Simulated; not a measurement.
# ScZn: where the electrons are, part 2 of 2

For ScZn at its listed geometry, this session asks how the density differs from that of free atoms, which states sit where, where a hole goes, how expansion changes the bonding charge and how the density follows a moved atom.

DFT PBEsol, scalar-relativistic, plane waves, PAW. Earlier steps stand in the parts before.

## 5. Removing 0.5 electron a cell

A uniform background keeps the cell neutral, and the atoms stay fixed.

input.yaml reads:

```yaml
crystal:
  lattice:
    - [3.35, 0.0, 0.0]
    - [0.0, 3.35, 0.0]
    - [0.0, 0.0, 3.35]
  atoms:
    - { symbol: Sc, position: [0.0, 0.0, 0.0] }
    - { symbol: Zn, position: [0.5, 0.5, 0.5] }
total_charge: 0.5
basis:
  ecutwfc: 420
  fft_grid_basis: typed
kpoints:
  mp_grid: { grid: [10, 10, 10] }
hamiltonian:
  xc: pbesol
scf:
  occupations: { method: gaussian, width: 0.05 }
output:
  forces: true
  stress: true
  eigenvalues: true
  bader: true
  write_density: true
  volumetric_format: npy
```

Command:

```sh
$ dft run input.yaml --threads 1 --pin off --max-ram 2560MiB --backend cpu --events-out ev --progress --plain --runs-dir out
```

Standard output (excerpt; [...] marks lines left out):

```text
Warning: RAYON_NUM_THREADS=1 ignored (pool sized by the plan → 1); use --threads N
[...]
Pseudopotentials: kind: paw
Pseudopotential: Sc, paw, valence charge 11, recommended cutoff 420 eV (normal), Sc.paw
Pseudopotential: Zn, paw, valence charge 12, recommended cutoff 420 eV (normal), Zn.paw
Functional definition: PBEsol
[...]
Crystal: 2 atoms, lattice volume = 37.595 Å³
Basis set: ecut = 420 eV, 739 PW (Γ), exchange–correlation on 48×48×48 points (8 copies of the dense FFT grid, shifted against one another)
Bands: 16, of which v1, the nominal top of the filled ones, is band 11 counted from 1 (10 counted from 0)
Symmetry: 48 space group operations
Space group: Pm-3m (ITA 221), of the structure as read, at distance tolerance 3.4e-5 Å
k-points: 56 of 1000
[...]
SCF iter   1: F=—  HF=-5399.025369 eV  |F-HF|=—  |Δ(HF+E_count)|=         —  Δρ=9.56e-2  dr2=2.17e0  ethr=1.77e-3  ⟨swp⟩=5.3  Hψ=4512  notcnv=0
[...]
SCF converged after 9 iterations
Free energy (F): -5398.178725 eV
[...]
E sigma→0 (E₀):  -5398.177682 eV
Entropy (-TS):   -0.002086 eV (-1.043 meV/atom)
Fermi energy:    10.186231 eV
[...]
--- Forces (eV/Å), atoms counted from 1 ---
  atom   1  Sc    -0.00000000     0.00000000     0.00000000
  atom   2  Zn     0.00000000     0.00000000     0.00000000
[...]
--- Stress (GPa, compression-positive) ---
        6.071480      -0.000000       0.000000
        0.000000       6.071480      -0.000000
        0.000000      -0.000000       6.071480
  P = ⅓ Tr σ = 6.0715 GPa (60.715 kbar)
--- Band table (eV; the first three rows and the last of 56) ---
  k-point 0: bands = ["-39.3528", "-17.9721", "-17.9721", "-17.9721", "3.0147", "3.4795", "3.4795", "3.7701", "3.7701", "3.7701", "10.4891", "10.4891", "13.1533", "13.1533", "13.1533", "15.9914"]
[...]
--- Bader charges: 2 sites ---
  site symbol  charge [e]  shift [e]
     0     Sc      1.4933     0.0000
     1     Zn     -0.9933     0.0000
  estimated error of the sums over rays = 2.1e-4 e
```

It took 28 s on 1 thread of AMD EPYC, shared host; peak memory 0.45 GiB.

Change of density for each electron removed.

Density after less before, for each carrier, in a lattice plane of the grid's cell (edges 3.35 and 3.35 Å, at 0.000 of the third edge), which holds Sc.

Ten even steps from ' ' (-108.89 × 10⁻³ per Å³) to '@' (-21.61 × 10⁻³ per Å³):
```
..::--==--==++**%%%%%%%%%%%%%%%%%%**++==--==--::
::--++########%%%%%%%%%%%%%%%%%%%%%%########++--
..--++%%@@@@@@@@@@@@@@@@@@@@@@@@@@@@@@@@@@%%++--
..--++%%@@@@@@@@@@@@@@@@@@@@@@@@@@@@@@@@@@%%++--
==++**%%@@@@@@@@@@@@@@@@@@@@@@@@@@@@@@@@@@%%**++
**####%%@@@@@@@@@@@@@@@@@@@@@@@@@@@@@@@@@@%%####
##%%%%%%@@@@@@@@@@@@@@@@@@@@@@@@@@@@@@@@@@%%%%%%
%%%%%%@@@@@@@@@@@@@@@@@@@@@@@@@@@@@@@@@@@@@@%%%%
%%%%%%@@@@@@@@@@@@@@@@@@@@@@@@@@@@@@@@@@@@@@%%%%
%%%%%%@@@@@@@@@@@@@@@@@@@@@@@@@@@@@@@@@@@@@@%%%%
%%%%%%@@@@@@@@@@@@@@@@@@@@@@@@@@@@@@@@@@@@@@%%%%
%%%%%%@@@@@@@@@@@@@@@@@@@@@@@@@@@@@@@@@@@@@@%%%%
##%%%%%%@@@@@@@@@@@@@@@@@@@@@@@@@@@@@@@@@@%%%%%%
**####%%@@@@@@@@@@@@@@@@@@@@@@@@@@@@@@@@@@%%####
==++**%%@@@@@@@@@@@@@@@@@@@@@@@@@@@@@@@@@@%%**++
..--++%%@@@@@@@@@@@@@@@@@@@@@@@@@@@@@@@@@@%%++--
..--++%%@@@@@@@@@@@@@@@@@@@@@@@@@@@@@@@@@@%%++--
::--++########%%%%%%%%%%%%%%%%%%%%%%########++--
..::--==--==++**%%%%%%%%%%%%%%%%%%**++==--==--::
  ......  ::==**##%%%%%%%%%%%%%%##**==::  ......
```
Columns run along the first of these edges and rows up along the second, over one cell in 24 and 20 even steps from the bottom left corner. Atoms in the plane (fractional): Sc at (0.00, 0.00).

> On which atoms does the carrier sit?

In space (atomic cells sized by Bader volumes, not orbital character) the change of density that the hole brings, screening included, divides as Zn about 60 % and Sc about 40 %; this need not match the band edge's orbital character.
Outside the cores it is densest at the edge of the Sc core regions.
There is almost no counter-flow of charge.

## 6. The cell at 106 % of its volume

Fractional coordinates and the k mesh are kept.

input.yaml reads:

```yaml
crystal:
  lattice:
    - [3.4157029551, 0.0, 0.0]
    - [0.0, 3.4157029551, 0.0]
    - [0.0, 0.0, 3.4157029551]
  atoms:
    - { symbol: Sc, position: [0.0, 0.0, 0.0] }
    - { symbol: Zn, position: [0.5, 0.5, 0.5] }
basis:
  ecutwfc: 420
  fft_grid_basis: typed
kpoints:
  mp_grid: { grid: [10, 10, 10] }
hamiltonian:
  xc: pbesol
scf:
  occupations: { method: gaussian, width: 0.05 }
output:
  forces: true
  stress: true
  eigenvalues: true
  bader: true
  write_density: true
  volumetric_format: npy
  elf: true
```

Command:

```sh
$ dft run input.yaml --threads 1 --pin off --max-ram 2560MiB --backend cpu --events-out ev --progress --plain --runs-dir out
```

Standard output (excerpt; [...] marks lines left out):

```text
Warning: RAYON_NUM_THREADS=1 ignored (pool sized by the plan → 1); use --threads N
[...]
[... 4 set-up lines as earlier in the session ...]
[...]
Crystal: 2 atoms, lattice volume = 39.851 Å³
Basis set: ecut = 420 eV, 751 PW (Γ), exchange–correlation on 48×48×48 points (8 copies of the dense FFT grid, shifted against one another)
Bands: 16, of which v1, the nominal top of the filled ones, is band 12 counted from 1 (11 counted from 0)
[... 2 set-up lines as earlier in the session ...]
k-points: 56 of 1000
[...]
SCF iter   1: F=—  HF=-5392.962383 eV  |F-HF|=—  |Δ(HF+E_count)|=         —  Δρ=5.51e-3  dr2=1.49e-2  ethr=1.77e-3  ⟨swp⟩=5.2  Hψ=4135  notcnv=0
[...]
SCF converged after 6 iterations
Free energy (F): -5392.957055 eV
[...]
E sigma→0 (E₀):  -5392.956046 eV
Entropy (-TS):   -0.002020 eV (-1.010 meV/atom)
Fermi energy:    9.671107 eV
[...]
--- Forces (eV/Å), atoms counted from 1 ---
  atom   1  Sc    -0.00000000    -0.00000000    -0.00000000
  atom   2  Zn     0.00000000    -0.00000000     0.00000000
[...]
--- Stress (GPa, compression-positive) ---
       -6.859360       0.000000      -0.000000
        0.000000      -6.859360       0.000000
        0.000000       0.000000      -6.859360
  P = ⅓ Tr σ = -6.8594 GPa (-68.594 kbar)
--- Band table (eV; the first three rows and the last of 56) ---
  k-point 0: bands = ["-39.9840", "-18.6197", "-18.6197", "-18.6197", "2.2854", "2.6725", "2.6725", "2.9241", "2.9241", "2.9241", "9.7487", "9.7487", "12.3580", "12.3580", "12.3580", "14.7837"]
[...]
--- Bader charges: 2 sites ---
  site symbol  charge [e]  shift [e]
     0     Sc      1.2993     0.0000
     1     Zn     -1.2993     0.0000
  estimated error of the sums over rays = 2.4e-4 e
```

Run time: 28 s. Hardware: 1 thread of AMD EPYC, shared host; peak memory 0.46 GiB.

Deformation density at this volume.

Deformation density in a lattice plane of the grid's cell (edges 3.42 and 3.42 Å, at 0.000 of the third edge), which holds Sc.

Values in 10⁻³ e/Å³, 12 rows by 12 columns:
```
 -52.78  -28.49  -23.93  -24.46  -17.30   -6.89   -2.09   -6.89  -17.30  -24.46  -23.93  -28.49
 -34  -23.93  -15.76  -13.53   -5.78    3.15    7.06    3.15   -5.78  -13.53  -15.76  -23.93
 -32.07  -24.46  -13.53   -3.58    6.86   14.20   17.11   14.20    6.86   -3.58  -13.53  -24.46
 -22.77  -17.30   -5.78    6.86   17   22.88   25.09   22.88   17    6.86   -5.78  -17.30
 -11.67   -6.89    3.15   14.20   22.88   27.46   29.18   27.46   22.88   14.20    3.15   -6.89
  -6.48   -2.09    7.06   17.11   25.09   29.18   30.50   29.18   25.09   17.11    7.06   -2.09
 -11.67   -6.89    3.15   14.20   22.88   27.46   29.18   27.46   22.88   14.20    3.15   -6.89
 -22.77  -17.30   -5.78    6.86   17   22.88   25.09   22.88   17    6.86   -5.78  -17.30
 -32.07  -24.46  -13.53   -3.58    6.86   14.20   17.11   14.20    6.86   -3.58  -13.53  -24.46
 -34  -23.93  -15.76  -13.53   -5.78    3.15    7.06    3.15   -5.78  -13.53  -15.76  -23.93
 -52.78  -28.49  -23.93  -24.46  -17.30   -6.89   -2.09   -6.89  -17.30  -24.46  -23.93  -28.49
-106.81  -52.78  -34  -32.07  -22.77  -11.67   -6.48  -11.67  -22.77  -32.07  -34  -52.78
```
Columns run along the first of these edges and rows up along the second, over one cell in 12 and 12 even steps from the bottom left corner. Atoms in the plane (fractional): Sc at (0.00, 0.00).

> Describe the bonding charge.

- Sc–Zn (2.96 Å): Δρ is +0.01 e/Å³ at the midpoint.
- In all about 0.16 e an atom is rearranged against the free atoms.
- Bader charges: Sc +1.30 and Zn −1.30 e.

## 7. Moving Sc1 by 0.05 Å

The shift is (0.041, -0.013, -0.026) Å; all periodic copies of the atom move with it.

input.yaml reads:

```yaml
crystal:
  lattice:
    - [3.35, 0.0, 0.0]
    - [0.0, 3.35, 0.0]
    - [0.0, 0.0, 3.35]
  atoms:
    - { symbol: Sc, position: [0.0121746378, -0.0039326308, -0.0076863108] }
    - { symbol: Zn, position: [0.5, 0.5, 0.5] }
basis:
  ecutwfc: 420
  fft_grid_basis: typed
kpoints:
  mp_grid: { grid: [10, 10, 10] }
hamiltonian:
  xc: pbesol
scf:
  occupations: { method: gaussian, width: 0.05 }
output:
  forces: true
  stress: true
  eigenvalues: true
  bader: true
  write_density: true
  volumetric_format: npy
```

Command:

```sh
$ dft run input.yaml --threads 1 --pin off --max-ram 2560MiB --backend cpu --events-out ev --progress --plain --runs-dir out
```

Standard output (excerpt; [...] marks lines left out):

```text
Warning: RAYON_NUM_THREADS=1 ignored (pool sized by the plan → 1); use --threads N
[...]
[... 4 set-up lines as earlier in the session ...]
[...]
Crystal: 2 atoms, lattice volume = 37.595 Å³
Basis set: ecut = 420 eV, 739 PW (Γ), exchange–correlation on 48×48×48 points (8 copies of the dense FFT grid, shifted against one another)
Bands: 16, of which v1, the nominal top of the filled ones, is band 12 counted from 1 (11 counted from 0)
Symmetry: 1 space group operations
Space group: P1 (ITA 1), of the structure as read, at distance tolerance 3.4e-5 Å
k-points: 504 of 1000 (time reversal used)
[...]
SCF converged after 6 iterations
Free energy (F): -5393.025694 eV
[...]
E sigma→0 (E₀):  -5393.024624 eV
Entropy (-TS):   -0.002139 eV (-1.069 meV/atom)
Fermi energy:    10.397251 eV
[...]
--- Forces (eV/Å), atoms counted from 1 ---
  atom   1  Sc    -0.13926127     0.04514779     0.08813581
  atom   2  Zn     0.13926541    -0.04514930    -0.08813846
[...]
--- Stress (GPa, compression-positive) ---
       -3.256647      -0.024861      -0.048521
       -0.024861      -3.236192       0.015742
       -0.048521       0.015742      -3.242949
  P = ⅓ Tr σ = -3.2453 GPa (-32.453 kbar)
--- Band table (eV; the first three rows and the last of 504) ---
  k-point 0: bands = ["-39.0879", "-17.7221", "-17.7219", "-17.7217", "2.7786", "3.2927", "3.2934", "3.5852", "3.5865", "3.5866", "10.4700", "10.4725", "13.2890", "13.2898", "13.2908", "15.7678"]
[...]
--- Bader charges: 2 sites ---
  site symbol  charge [e]  shift [e]
     0     Sc      1.3023     0.0001
     1     Zn     -1.3023     0.0001
  estimated error of the sums over rays = 2.6e-4 e
```

Wall time 87 s (1 thread of AMD EPYC, shared host); peak memory 0.72 GiB.

Change of the density less the rigid motion of the neutral atom's own density.

About 0.02 e is rearranged in the cell. The largest gain outside the cores, 0.005 e/Å³, lies at the edge of the Zn core regions, and the largest loss, 0.005 e/Å³, at the edge of the Zn core regions.

The force on it changes by 0.17 eV/Å along the move, against it: a stiffness of about 3.4 eV/Å² for this sublattice shift.

## 8. What came out

What follows sums up all 2 parts.

```
                          quantity                                                   value
                   gap on the mesh                                            none (metal)
                          pressure                                                -3.3 GPa
                     Bader charges                                    Sc +1.30, Zn -1.30 e
     the states at the Fermi level                                            Sc 3d (95 %)
                   at 106 % volume  -6.9 GPa, gap none (metal), Bader Sc +1.30, Zn -1.30 e
stiffness against the shift of Sc1                                               3.4 eV/Å²
```

What this shows: In space (atomic cells sized by Bader volumes, not orbital character) the change of density that the hole brings, screening included, divides as Zn about 60 % and Sc about 40 %; this need not match the band edge's orbital character. Sc–Zn goes from 2.90 to 2.96 Å with the volume, and the deformation density at its midpoint stays at +0.01 e/Å³.
